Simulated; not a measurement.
# NiO2: magnetic order and moments

The task, for NiO2: find which magnetic order is lowest.

Computed with an electronic-structure code (DFT PBE, scalar-relativistic, plane waves, PAW for the base; runs at other levels say so in their headings and inputs, unless a step's input says otherwise).

2 further runs of the same task are left out: 1 for a known fault of the program, 1 set aside as unsound or not needed.

### Step 1. The structure to begin with

It takes space group C2/m (No. 12, monoclinic). The conventional cell has a = 4.875 Å, b = 2.814 Å, c = 4.802 Å, α = 90.00°, β = 109.55°, γ = 90.00°. Ni (site symmetry 2/m) has 6 O at 1.92 to 1.95 Å as nearest neighbours. O (site symmetry m) has 3 Ni at 1.92 to 1.95 Å as nearest neighbours.

Cell or atoms stand a little off a more symmetric structure (R-3m at a tolerance of 0.3 Å), so results at this geometry aren't those of that ideal crystal.

As a file:

```
Ni O
1.0
     2.43770   -1.40705    0.00000
     2.43770    1.40705    0.00000
    -1.60732    0.00000    4.52531
Ni O
1 2
Direct
  0.00000 0.00000 0.00000
  0.73800 0.73800 0.23100
  0.26200 0.26200 0.76900
```

Source of the structure: the Crystallography Open Database. It is taken as it stands there.

### Step 2. The base input

Input file input.yaml:

```yaml
crystal:
  lattice:
    - [2.4377, -1.40705, 0.0]
    - [2.4377, 1.40705, 0.0]
    - [-1.60732, 0.0, 4.52531]
  atoms:
    - { symbol: Ni, position: [0.0, 0.0, 0.0] }
    - { symbol: O, position: [0.738, 0.738, 0.231] }
    - { symbol: O, position: [0.262, 0.262, 0.769] }
basis:
  ecutwfc: 420
kpoints:
  mp_grid: { grid: [12, 12, 6] }
hamiltonian:
  xc: pbe
scf:
  occupations: { method: gaussian, width: 0.02 }
output:
  forces: true
  stress: true
  eigenvalues: true
  populations: true
  write_density: true
  write_potential: true
  elf: true
  volumetric_format: npy
```

Its results, from an earlier run: -2323.8481 eV/atom at zero smearing, pressure -10.00 GPa, largest force 1.766 eV/Å, gap on the mesh 0.75 eV, in 8 SCF cycles and 9.4 s.

### Step 3. Magnetic start with U = 6 eV: large parallel starting moments

Input file input.yaml:

```yaml
crystal:
  lattice:
    - [2.4377, -1.40705, 0.0]
    - [2.4377, 1.40705, 0.0]
    - [-1.60732, 0.0, 4.52531]
  atoms:
    - { symbol: Ni, position: [0.0, 0.0, 0.0], spin: 3.5 }
    - { symbol: O, position: [0.738, 0.738, 0.231] }
    - { symbol: O, position: [0.262, 0.262, 0.769] }
basis:
  ecutwfc: 420
kpoints:
  mp_grid: { grid: [12, 12, 6] }
hamiltonian:
  xc: pbe
  hubbard: { sites: [{ species: Ni, l: d, u_eff: 6.0 }] }
scf:
  occupations: { method: gaussian, width: 0.05 }
output:
  forces: true
  stress: true
  eigenvalues: true
  populations: true
magnetization:
  spin_polarized: true
```

Launch:

```
dft run input.yaml --threads 1 --pin off --max-ram 2560MiB --backend cpu --events-out ev --progress --plain --runs-dir out
```

The log of the run, cut to the lines that bear on the results:

```text
Warning: where an SCF of this run starts from atoms to list the orders of its open shells, Ni (site 0, from 0) starts with 2.00 μB on its 3d shell, in the place of the 3.50 μB that the deck gives it: its open shells can hold no more by Hund's first rule. To start from spheres of the given [...]
Warning: RAYON_NUM_THREADS=1 ignored (pool sized by the plan → 1); use --threads N
Ni: projections on atomic orbitals take those of the free atom [Ne] 3s2 3p6 3d8 4s2, of charge +0.00 (hamiltonian.pseudopotentials.projection_atoms); the dataset's partial waves leave at most 1.6e-6 of an orbital's norm unspanned inside its sphere
O: projections on atomic orbitals take those of the free atom [He] 2s2 2p4, of charge +0.00 (hamiltonian.pseudopotentials.projection_atoms); the dataset's partial waves leave at most 1.9e-8 of an orbital's norm unspanned inside its sphere
[...]
Pseudopotentials: kind: paw
Pseudopotential: Ni, paw, valence charge 18, recommended cutoff 420 eV (normal), Ni.paw
Pseudopotential: O, paw, valence charge 6, recommended cutoff 420 eV (normal), O.paw
Functional definition: PBE
[...]
Crystal: 3 atoms, lattice volume = 31.043 Å³
Basis set: ecut = 420 eV, 613 PW (Γ), exchange–correlation on 40×40×72 points (8 copies of the dense FFT grid, shifted against one another)
Bands: 21, of which v1, the nominal top of the filled ones, is band 15 counted from 1 (14 counted from 0)
Symmetry: 4 space group operations
Space group: C2/m (ITA 12), of the structure as read, at distance tolerance 3.1e-5 Å
Magnetic group: BNS 12.58 (UNI 65), of the structure as read, at distance tolerance 3.1e-5 Å
k-points: 242 of 864
[...]
Starting moments: Σ|m| = 3.5 μB on 1 of 3 sites
[...]
WARN: the net moment that the starting moments add up to was not kept: the SCF closed with a net magnetisation of 2.3e-14 μB in size, at most 0.1 of the 3.5 μB that the starting moments add up to as vectors. Its absolute magnetisation is 1.4e0 μB, where they sum to 3.5 μB in size (1 [...]
SCF converged after 21 iterations
an eigenvalue changed by more than its tolerance at an iteration that met the thresholds in force, so the SCF went on 1 time: the last check found none over its tolerance
Magnetization: -0.0000 μB (15.0000 up, 15.0000 down)
Absolute magnetization: 1.3029 μB (∫|ρ↑−ρ↓|, with the PAW one-centre terms)
Spin contamination: 0.2467 ħ² per cell (⟨S²⟩ above its minimum at these occupations)
Per-site moments (μB) at R_I (Å): [(0.6157795933712411, 0.7929389437915166), (-0.2878980824360554, 0.7929389437915167), (-0.28789808243605547, 0.7929389437915166)]
Free energy (F): -6968.467440 eV
[...]
E sigma→0 (E₀):  -6968.467408 eV
Entropy (-TS):   -0.000065 eV (-0.022 meV/atom)
Fermi energy:    7.322209 eV
[...]
--- Forces (eV/Å), atoms counted from 1 ---
  atom   1  Ni     0.00000000     0.00000000     0.00000000
  atom   2  O      0.23432335     0.00000000    -1.32341322
  atom   3  O     -0.23432335    -0.00000000     1.32341322
[...]
--- Stress (GPa, compression-positive) ---
       -3.329222      -0.000000       2.474080
       -0.000000      -1.605188       0.000000
        2.474063       0.000000     -10.379773
  P = ⅓ Tr σ = -5.1047 GPa (-51.047 kbar)
--- Band table (eV; the first three rows and the last of 484) ---
  k-point 0 ↑: bands = ["-96.7540", "-57.1395", "-57.1286", "-57.0096", "-11.4101", "-9.3979", "0.5099", "1.3967", "1.4372", "2.8102", "2.8534", "5.2491", "6.7798", "6.8583", "7.2578", "8.7502", "8.8978", "14.7803", "18.3683", "23.0183", "26.8638"]
[...]
Occupation matrices written to <dir>
--- Löwdin populations: 3 sites ---
  site symbol       q [e]    m [muB]
     0     Ni     16.7680     0.6511
     1      O      6.5576    -0.3303
     2      O      6.5576    -0.3303
  spilling = 0.003889 (of n_electrons = 30.000000)
```

It took 3.1 min on 1 thread of Arm Neoverse V2, shared host; peak memory 0.84 GiB.

This run gives -2322.8225 eV/atom at zero smearing, pressure -5.10 GPa, largest force 1.344 eV/Å and a gap of 0.08 eV on the mesh. Site moments in spheres: Ni +0.62, O -0.29 (×2) μB; cell moment 0.00 μB. 

### Step 4. Start: no spin polarisation, with r2SCAN

Input file input.yaml:

```yaml
crystal:
  lattice:
    - [2.4377, -1.40705, 0.0]
    - [2.4377, 1.40705, 0.0]
    - [-1.60732, 0.0, 4.52531]
  atoms:
    - { symbol: Ni, position: [0.0, 0.0, 0.0] }
    - { symbol: O, position: [0.738, 0.738, 0.231] }
    - { symbol: O, position: [0.262, 0.262, 0.769] }
basis:
  ecutwfc: 500
kpoints:
  mp_grid: { grid: [12, 12, 6] }
hamiltonian:
  xc: r2scan
scf:
  occupations: { method: gaussian, width: 0.02 }
output:
  forces: true
  stress: true
  eigenvalues: true
```

Launch:

```
dft run input.yaml --threads 1 --pin off --max-ram 2560MiB --backend cpu --events-out ev --progress --plain --runs-dir out
```

The log of the run, cut to the lines that bear on the results:

```text
Warning: RAYON_NUM_THREADS=1 ignored (pool sized by the plan → 1); use --threads N
[...]
[... 1 set-up line as earlier in the session ...]
Pseudopotential: Ni, paw, valence charge 18, recommended cutoff 500 eV (meta_gga), Ni.paw
Pseudopotential: O, paw, valence charge 6, recommended cutoff 500 eV (meta_gga), O.paw
Functional definition: r2SCAN
[...]
Crystal: 3 atoms, lattice volume = 31.043 Å³
Basis set: ecut = 500 eV, 791 PW (Γ), exchange–correlation on 96×96×144 points (64 copies of the dense FFT grid, shifted against one another)
Bands: 19, of which v1, the nominal top of the filled ones, is band 15 counted from 1 (14 counted from 0)
[... 2 set-up lines as earlier in the session ...]
k-points: 242 of 864
[...]
SCF iter   1: F=—  HF=-6979.525591 eV  |F-HF|=—  |Δ(HF+E_count)|=         —  Δρ=2.68e-2  dr2=1.83e-1  dr2_τ=1.14e-1  ethr=1.77e-3  ⟨swp⟩=5.3  Hψ=19845  notcnv=0
[...]
SCF iter   9: F=-6979.606566 eV  HF=-6979.606566 eV  |F-HF|=1.38e-8  |Δ(HF+E_count)|=   1.64e-8  Δρ=8.17e-6  dr2=2.18e-8  dr2_τ=4.43e-10  ethr=3.33e-10  ⟨swp⟩=5.1  Hψ=19034  notcnv=0
[...]
SCF converged after 9 iterations
Free energy (F): -6979.606566 eV
[...]
E sigma→0 (E₀):  -6979.606566 eV
Fermi energy:    7.308171 eV
[...]
--- Forces (eV/Å), atoms counted from 1 ---
  atom   1  Ni     0.00000000     0.00000000     0.00000000
  atom   2  O      0.24037342     0.00000000    -2.21298361
  atom   3  O     -0.24037342    -0.00000000     2.21298361
[...]
--- Stress (GPa, compression-positive) ---
      -17.233764      -0.000000       2.494095
       -0.000000     -15.886520       0.000000
        2.494113       0.000000     -22.118635
  P = ⅓ Tr σ = -18.4130 GPa (-184.130 kbar)
--- Band table (eV; the first three rows and the last of 242) ---
  k-point 0: bands = ["-100.8770", "-59.7915", "-59.7685", "-59.6586", "-13.0217", "-11.0849", "1.0774", "2.1826", "2.2498", "4.6259", "4.6899", "5.9922", "6.1369", "6.2091", "6.5589", "8.9909", "9.1264", "14.9909", "18.7014"]
[...]
```

Wall time 16 s (1 thread of Arm Neoverse V2, shared host); peak memory 0.49 GiB.

This run gives -2326.5355 eV/atom at zero smearing, pressure -18.41 GPa, largest force 2.226 eV/Å and a gap of 1.15 eV on the mesh.

### Step 5. Magnetic start with r2SCAN: large parallel starting moments

Edit input.yaml of step 4 so:

```diff
@@ -6,3 +6,3 @@
   atoms:
-    - { symbol: Ni, position: [0.0, 0.0, 0.0] }
+    - { symbol: Ni, position: [0.0, 0.0, 0.0], spin: 3.5 }
     - { symbol: O, position: [0.738, 0.738, 0.231] }
@@ -21 +21,4 @@
   eigenvalues: true
+  populations: true
+magnetization:
+  spin_polarized: true
```

Launch:

```
dft run input.yaml --threads 1 --pin off --max-ram 2560MiB --backend cpu --events-out ev --progress --plain --runs-dir out
```

The log of the run, cut to the lines that bear on the results:

```text
Warning: where an SCF of this run starts from atoms to list the orders of its open shells, Ni (site 0, from 0) starts with 2.00 μB on its 3d shell, in the place of the 3.50 μB that the deck gives it: its open shells can hold no more by Hund's first rule. To start from spheres of the given [...]
Warning: RAYON_NUM_THREADS=1 ignored (pool sized by the plan → 1); use --threads N
[...]
[... 4 set-up lines as earlier in the session ...]
[...]
Crystal: 3 atoms, lattice volume = 31.043 Å³
Basis set: ecut = 500 eV, 791 PW (Γ), exchange–correlation on 96×96×144 points (64 copies of the dense FFT grid, shifted against one another)
Bands: 21, of which v1, the nominal top of the filled ones, is band 15 counted from 1 (14 counted from 0)
[... 2 set-up lines as earlier in the session ...]
Magnetic group: BNS 12.58 (UNI 65), of the structure as read, at distance tolerance 3.1e-5 Å
k-points: 242 of 864
[...]
WARN: the starting moments were not kept: the SCF closed with an absolute magnetisation of 8.8e-6 μB, where they sum to 3.5 μB in size (1 site). That is at most 0.1 of that sum. Measured as dr2_m measures the in/out step, that magnetisation stands 6.8e-11 eV from none, at or under the [...]
SCF converged after 19 iterations
Magnetization: 0.0000 μB (15.0000 up, 15.0000 down)
Absolute magnetization: 0.0000 μB (∫|ρ↑−ρ↓|, with the PAW one-centre terms)
Spin contamination: 0.0000 ħ² per cell (⟨S²⟩ above its minimum at these occupations)
Per-site moments (μB) at R_I (Å): [(2.398094773461039e-6, 0.7929389437915166), (-6.017021497875013e-7, 0.7929389437915167), (-6.017021497705717e-7, 0.7929389437915166)]
Free energy (F): -6979.606566 eV
[...]
E sigma→0 (E₀):  -6979.606566 eV
Fermi energy:    7.308170 eV
[...]
--- Forces (eV/Å), atoms counted from 1 ---
  atom   1  Ni     0.00000000     0.00000000     0.00000000
  atom   2  O      0.24037317     0.00000000    -2.21315520
  atom   3  O     -0.24037317    -0.00000000     2.21315520
[...]
--- Stress (GPa, compression-positive) ---
      -17.234950      -0.000000       2.494071
       -0.000000     -15.887816       0.000000
        2.494071       0.000000     -22.120491
  P = ⅓ Tr σ = -18.4144 GPa (-184.144 kbar)
--- Band table (eV; the first three rows and the last of 484) ---
[... band rows left out ...]
[...]
--- Löwdin populations: 3 sites ---
  site symbol       q [e]    m [muB]
     0     Ni     16.6885     0.0000
     1      O      6.5954    -0.0000
     2      O      6.5954    -0.0000
  spilling = 0.004025 (of n_electrons = 30.000000)
```

Wall time 74 s (1 thread of Arm Neoverse V2, shared host); peak memory 0.64 GiB.

Result: -2326.5355 eV/atom at zero smearing, pressure -18.41 GPa, largest force 2.226 eV/Å and a gap of 1.15 eV on the mesh. The moments have vanished. The log warns that the starting moments were lost; that the state wasn't tested for a lower one.

### Step 6. The magnetic starts in order of energy with r2SCAN

All runs keep the base geometry. Energies are extrapolated to zero smearing. Site moments are spin moments in atom-centred spheres that scale with the neighbour distance.

| start | ends | energy above the lowest (meV/atom) | site moments (μB) | gap on the mesh (eV) | pressure (GPa) | CPU time |
| --- | --- | --- | --- | --- | --- | --- |
| no spin | non-magnetic (imposed) | 0.00 | none | 1.15 | -18.4 | 16 s |
| large parallel starting moments | non-magnetic | 0.00 | none over 0.05 | 1.15 | -18.4 | 74 s |

### Step 7. Summary of results

| quantity | value |
| --- | --- |
| large parallel starting moments with U = 6 eV | pressure -5.1 GPa, gap on the mesh 0.08 eV, moments Ni +0.62, O -0.29 (×2) μB |
| magnetic state with r2SCAN | non-magnetic from all starts in the table |

No start in the table with r2SCAN keeps a moment. The magnetic state reached may not be the lowest one.
